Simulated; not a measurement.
# C₂H₃FSi: one molecule under many settings

Aim: run C₂H₃FSi under a spread of inputs, and see what each costs and gives.

Program: an electronic-structure code, Gaussian basis. Level of theory: the settings change from run to run. These are calculated values, not measurements.

### Step 1. The molecule

The geometry comes from an earlier relaxation with PBE0-D4 in a triple-zeta def2 set; it is a stationary point, not always the lowest conformer.

SMILES `FC1=C[SiH2]1`, 7 atoms, charge 0, spin multiplicity 1.

Atoms are counted from 1 here; the program's logs count them from 0.

Bond lengths: F1–C2 1.320 Å, C2–C3 1.323 Å, C2–Si4 1.796 Å, C3–Si4 1.829 Å, C3–H5 1.081 Å, Si4–H6 1.484 Å, Si4–H7 1.484 Å. Angles: F1–C2–C3 135.1°, F1–C2–Si4 154.9°, C3–C2–Si4 69.9°, C2–C3–Si4 67.3°, C2–C3–H5 138.8°, Si4–C3–H5 153.9°, C2–Si4–C3 42.8°, C2–Si4–H6 122.2°, C2–Si4–H7 122.2°, C3–Si4–H6 121.8°, C3–Si4–H7 121.8°, H6–Si4–H7 110.7°.

### Step 2. PBE-QIDH/def2-TZVP

Set apart from the defaults: atoms shaken by 0.15 Å.

Input file in.yaml:

```yaml
crystal:
  periodic: [false, false, false]
  atoms:
    - {symbol: F, position_ang: [-0.044714, -2.273387, 0.333665]}
    - {symbol: C, position_ang: [-0.021420, -0.712474, 0.204533]}
    - {symbol: C, position_ang: [-0.524272, -0.061430, 1.068237]}
    - {symbol: Si, position_ang: [0.268665, 0.334042, -0.495521]}
    - {symbol: H, position_ang: [-0.712848, 0.091444, 1.986271]}
    - {symbol: H, position_ang: [-0.580018, 1.170358, -1.566188]}
    - {symbol: H, position_ang: [1.559956, 1.220666, -0.620440]}
basis:
  gaussian: {orbitals: def2-TZVP}
hamiltonian: {xc: {name: PBE-QIDH}}
output: {forces: true}
```

Command:

```console
dft run in.yaml --threads 2 --pin off --events-out ev --progress --plain --max-ram 4352MiB
```

The log of the run, shortened:

```text
Functional definition: PBE-QIDH
  name "PBE-QIDH"
  cite "Brémond, Sancho-García, Pérez-Jiménez & Adamo, J. Chem. Phys. 141, 031101 (2014) doi:10.1063/1.4890314"
  cite "Perdew, Burke & Ernzerhof, Phys. Rev. Lett. 77, 3865 (1996) doi:10.1103/PhysRevLett.77.3865"
[...]
970 factors; integrals over basis functions are off by at most 7.2e-4 eV
[...]
mean field -12689.43700652 eV, -466.3282087804 hartree, gradient 2.9e-6 eV, S^2 0.000000; 0 other end points of the search recorded, 0 dependent functions left out
8 core orbitals not correlated: weight in the atoms' cores, before any rotation towards them, 1.000 or more for the frozen orbitals, at most 0.000 for the correlated occupied ones
reference -12689.43701733 eV, -466.3282091774 hartree; 11, 11 occupied and 129, 129 virtual orbitals, 970 factors
second order -20.54084403 eV of doubles, -0.00000000 eV of singles
[...]
Total energy: -12696.28396533 eV, -466.5798298757 hartree
Atom 0 at    -0.044714    -2.273387     0.333665 Å, force     0.569351     2.455842    -0.744294 eV/Å
Atom 1 at    -0.021420    -0.712474     0.204533 Å, force    -7.247770   -42.041990    17.616670 eV/Å
Atom 2 at    -0.524272    -0.061430     1.068237 Å, force     0.038392     4.398713    -1.297905 eV/Å
Atom 3 at     0.268665     0.334042    -0.495521 Å, force     8.832633    36.852043   -23.083003 eV/Å
Atom 4 at    -0.712848     0.091444     1.986271 Å, force    -2.078623     1.010891     6.189926 eV/Å
Atom 5 at    -0.580018     1.170358    -1.566188 Å, force     0.577465    -1.387004     0.940005 eV/Å
Atom 6 at     1.559956     1.220666    -0.620440 Å, force    -0.691448    -1.288494     0.378601 eV/Å
Dipole moment:    -0.014603     0.539092     0.132958 e Å
```

Wall time 9.5 s (2 threads of Arm Neoverse V1, shared host); peak memory 0.48 GiB.

Largest force 46.156 eV/Å, dipole 2.67 D.

### Step 3. CCSD/6-31G*

Options: multiplicity 3, atoms shaken by 0.03 Å, 1 DIIS vectors, the search for lower states set to full.

Input file in.yaml:

```yaml
crystal:
  periodic: [false, false, false]
  atoms:
    - {symbol: F, position_ang: [-0.116900, -2.289523, 0.151357]}
    - {symbol: C, position_ang: [-0.070969, -1.037207, 0.113425]}
    - {symbol: C, position_ang: [-0.364327, 0.023015, 0.895230]}
    - {symbol: Si, position_ang: [0.235044, 0.619821, -0.700493]}
    - {symbol: H, position_ang: [-0.692076, 0.164843, 1.990609]}
    - {symbol: H, position_ang: [-0.634137, 1.214775, -1.706902]}
    - {symbol: H, position_ang: [1.628501, 1.139734, -0.782375]}
basis:
  gaussian: {orbitals: "6-31G*"}
magnetization: {spin_polarized: true, initial_magnetization: 2}
hamiltonian: {xc: {name: HF}}
correlation: {method: ccsd, diis_vectors: 1}
scf: {lower_state_search: full}
```

Same command.

The log of the run, shortened:

```text
Functional definition: HF
  name "HF"
  cite "Fock, Z. Phys. 61, 126 (1930) doi:10.1007/BF01340294"
  parent pbe
[...]
674 factors; integrals over basis functions are off by at most 1.2e-3 eV
[...]
mean field -12668.95177875 eV, -465.5753905452 hartree, gradient 2.7e-6 eV, S^2 2.063647; 19 other end points of the search recorded, 0 dependent functions left out
determinant -12668.95177875 eV, -465.5753905452 hartree, with singles and doubles -12682.31649050 eV, -466.0665346430 hartree
determinant -12667.98110234 eV, -465.5397188449 hartree, with singles and doubles -12681.94827319 eV, -466.0530029066 hartree
determinant -12667.56939756 eV, -465.5245889733 hartree, with singles and doubles -12681.61852777 eV, -466.0408849858 hartree
determinant -12667.44084967 eV, -465.5198649257 hartree, with singles and doubles -12681.26498870 eV, -466.0278926645 hartree
determinant -12665.95226380 eV, -465.4651604040 hartree, with singles and doubles -12679.79264807 eV, -465.9737851445 hartree
determinant -12665.61633208 eV, -465.4528151409 hartree, with singles and doubles -12679.47756749 eV, -465.9622061466 hartree
determinant -12668.95177875 eV, -465.5753905452 hartree, with singles and doubles -12682.32033710 eV, -466.0666760028 hartree
determinant -12667.98110234 eV, -465.5397188449 hartree, with singles and doubles -12681.95996506 eV, -466.0534325749 hartree
8 core orbitals not correlated: weight in the atoms' cores, before any rotation towards them, 1.000 or more for the frozen orbitals, at most 0.000 for the correlated occupied ones
reference -12668.95177875 eV, -465.5753905452 hartree; 12, 10 occupied and 50, 52 virtual orbitals, 674 factors
second order -12.23683784 eV of doubles, -0.00000000 eV of singles
cycle   1  -13.36856248 eV  change   -4.1e-6 eV  update   4.9e-6
Total energy: -12682.32034123 eV, -466.0666761549 hartree
```

It took 27 s on 2 threads of Arm Neoverse V1, shared host.

⟨S²⟩ 2.064, T1 0.021.

### Step 4. PBEsol/cc-pVDZ

This run has charge +1, multiplicity 2, D3(BJ) with three-body dispersion.

Input file in.yaml:

```yaml
crystal:
  periodic: [false, false, false]
  atoms:
    - {symbol: F, position_ang: [-0.096846, -2.279427, 0.145390]}
    - {symbol: C, position_ang: [-0.051266, -0.961050, 0.099480]}
    - {symbol: C, position_ang: [-0.342969, 0.017228, 0.940980]}
    - {symbol: Si, position_ang: [0.269184, 0.630079, -0.669871]}
    - {symbol: H, position_ang: [-0.715079, 0.139473, 1.948955]}
    - {symbol: H, position_ang: [-0.644437, 1.217580, -1.680502]}
    - {symbol: H, position_ang: [1.642514, 1.168118, -0.830234]}
basis:
  gaussian: {orbitals: cc-pVDZ}
total_charge: 1
magnetization: {spin_polarized: true, initial_magnetization: 1}
hamiltonian: {xc: {name: PBEsol}, dispersion: d3bjatm}
```

Launched as before.

The log of the run:

```text
Functional definition: PBEsol
  name "PBEsol"
  cite "Perdew et al., Phys. Rev. Lett. 100, 136406 (2008) doi:10.1103/PhysRevLett.100.136406"
  cite "Perdew, Burke & Ernzerhof, Phys. Rev. Lett. 77, 3865 (1996) doi:10.1103/PhysRevLett.77.3865"
  parent pbesol
  exchange = pbesol_x
  correlation = pbesol_c
908 factors; their error is unknown
mean field evaluation 1: about -12646.9863 eV, gradient 5.4e1 eV
mean field evaluation 2: about -12463.0386 eV, gradient 1.7e2 eV
mean field evaluation 4: about -12653.2401 eV, gradient 5.3e1 eV
mean field evaluation 8: about -12663.9514 eV, gradient 1.2e0 eV
mean field evaluation 16: about -12663.9272 eV, gradient 2.6e-3 eV
mean field evaluation 32: about -12663.6403 eV, gradient 2.3e-3 eV
mean field evaluation 64: about -12663.9272 eV, gradient 3.6e-6 eV
mean field -12663.92722275 eV, -465.3907415180 hartree, gradient 3.6e-6 eV, S^2 0.752919; 5 other end points of the search recorded, 0 dependent functions left out
reference -12663.92725199 eV, -465.3907425925 hartree; 19, 18 occupied and 56, 57 virtual orbitals, 908 factors
Total energy: -12663.97442961 eV, -465.3924763380 hartree
```

Wall time 7 s (2 threads of Arm Neoverse V1, shared host).

⟨S²⟩ 0.753.

### Step 5. PBE-QIDH/cc-pVTZ-DK

Set apart from the defaults: a point charge of 0.50 e beside it, high accuracy.

in.yaml: that of step 4 with these lines changed.

```diff
@@ -11,5 +11,5 @@
 basis:
-  gaussian: {orbitals: cc-pVDZ}
-total_charge: 1
-magnetization: {spin_polarized: true, initial_magnetization: 1}
-hamiltonian: {xc: {name: PBEsol}, dispersion: d3bjatm}
+  gaussian: {orbitals: cc-pVTZ-DK, point_charges: [{charge: 0.50, position_ang: [6.495, 0.391, 0.804]}]}
+hamiltonian: {xc: {name: PBE-QIDH}}
+accuracy: high
+output: {forces: true}
```

Launched as before.

The log of the run, shortened:

```text
Functional definition: PBE-QIDH
  name "PBE-QIDH"
  cite "Brémond, Sancho-García, Pérez-Jiménez & Adamo, J. Chem. Phys. 141, 031101 (2014) doi:10.1063/1.4890314"
  cite "Perdew, Burke & Ernzerhof, Phys. Rev. Lett. 77, 3865 (1996) doi:10.1103/PhysRevLett.77.3865"
[...]
2838 factors; integrals over basis functions are off by at most 3.4e-9 eV
[...]
mean field -12718.06582954 eV, -467.3802986208 hartree, gradient 2.2e-8 eV, S^2 0.000000; 0 other end points of the search recorded, 0 dependent functions left out
8 core orbitals not correlated: weight in the atoms' cores, before any rotation towards them, 1.000 or more for the frozen orbitals, at most 0.000 for the correlated occupied ones
reference -12718.06583058 eV, -467.3802986592 hartree; 11, 11 occupied and 147, 147 virtual orbitals, 2838 factors
second order -20.77167329 eV of doubles, -0.00000000 eV of singles
[...]
Total energy: -12724.98972168 eV, -467.6347469638 hartree
Relativity: scalar
Atom 0 at    -0.096846    -2.279427     0.145390 Å, force     0.008482     0.279784    -0.006868 eV/Å
Atom 1 at    -0.051266    -0.961050     0.099480 Å, force     0.030813    -0.273741     0.009454 eV/Å
Atom 2 at    -0.342969     0.017228     0.940980 Å, force    -0.007181     0.042314     0.196879 eV/Å
Atom 3 at     0.269184     0.630079    -0.669871 Å, force    -0.135963     0.070523    -0.119387 eV/Å
Atom 4 at    -0.715079     0.139473     1.948955 Å, force     0.040319    -0.034076    -0.188534 eV/Å
Atom 5 at    -0.644437     1.217580    -1.680502 Å, force     0.133072    -0.044065     0.095469 eV/Å
Atom 6 at     1.642514     1.168118    -0.830234 Å, force    -0.065428    -0.036125     0.013102 eV/Å
Dipole moment:    -0.066170     0.279404     0.010965 e Å
```

Wall time 37 s (2 threads of Arm Neoverse V1, shared host); peak memory 0.79 GiB.

Largest force 0.280 eV/Å, dipole 1.38 D.

### Step 6. wB97/x2c-TZVPPall

in.yaml: that of step 5 with these lines changed.

```diff
@@ -11,5 +11,4 @@
 basis:
-  gaussian: {orbitals: cc-pVTZ-DK, point_charges: [{charge: 0.50, position_ang: [6.495, 0.391, 0.804]}]}
-hamiltonian: {xc: {name: PBE-QIDH}}
-accuracy: high
+  gaussian: {orbitals: x2c-TZVPPall}
+hamiltonian: {xc: {name: wB97}}
 output: {forces: true}
```

The command is unchanged.

The log of the run, shortened:

```text
Functional definition: wB97
  name "wB97"
  cite "Chai & Head-Gordon, J. Chem. Phys. 128, 084106 (2008) doi:10.1063/1.2834918"
  cite "Becke, J. Chem. Phys. 107, 8554 (1997) doi:10.1063/1.475007"
[...]
  # The coefficients of nought are those of the uniform gas.
[...]
      + integral(e_c_pw_opposite_spin*poly(b97_u_opposite, 1, cos1, cos2, cos3, cos4))
995 factors; their error is unknown
300 factors; integrals over basis functions are off by at most 2.5e-5 eV
[...]
mean field -12735.94681935 eV, -468.0374128764 hartree, gradient 6.6e-5 eV, S^2 0.000000; 0 other end points of the search recorded, 0 dependent functions left out
[...]
reference -12735.94680988 eV, -468.0374125282 hartree; 19, 19 occupied and 158, 158 virtual orbitals, 995 factors
Total energy: -12735.94680988 eV, -468.0374125282 hartree
Relativity: scalar
Atom 0 at    -0.096846    -2.279427     0.145390 Å, force    -0.026343    -0.525278     0.040299 eV/Å
Atom 1 at    -0.051266    -0.961050     0.099480 Å, force     0.104851     0.544698    -0.250329 eV/Å
Atom 2 at    -0.342969     0.017228     0.940980 Å, force     0.034462     0.260300    -0.077550 eV/Å
Atom 3 at     0.269184     0.630079    -0.669871 Å, force    -0.081268    -0.165795     0.208941 eV/Å
Atom 4 at    -0.715079     0.139473     1.948955 Å, force     0.000883    -0.031079    -0.004184 eV/Å
Atom 5 at    -0.644437     1.217580    -1.680502 Å, force     0.077745    -0.043457     0.076374 eV/Å
Atom 6 at     1.642514     1.168118    -0.830234 Å, force    -0.110330    -0.039389     0.006449 eV/Å
Dipole moment:     0.003207     0.297156     0.008661 e Å
```

Run time: 6 s. Hardware: 2 threads of Arm Neoverse V1, shared host.

Largest force 0.609 eV/Å, dipole 1.43 D.

[end of part 1 of 2]
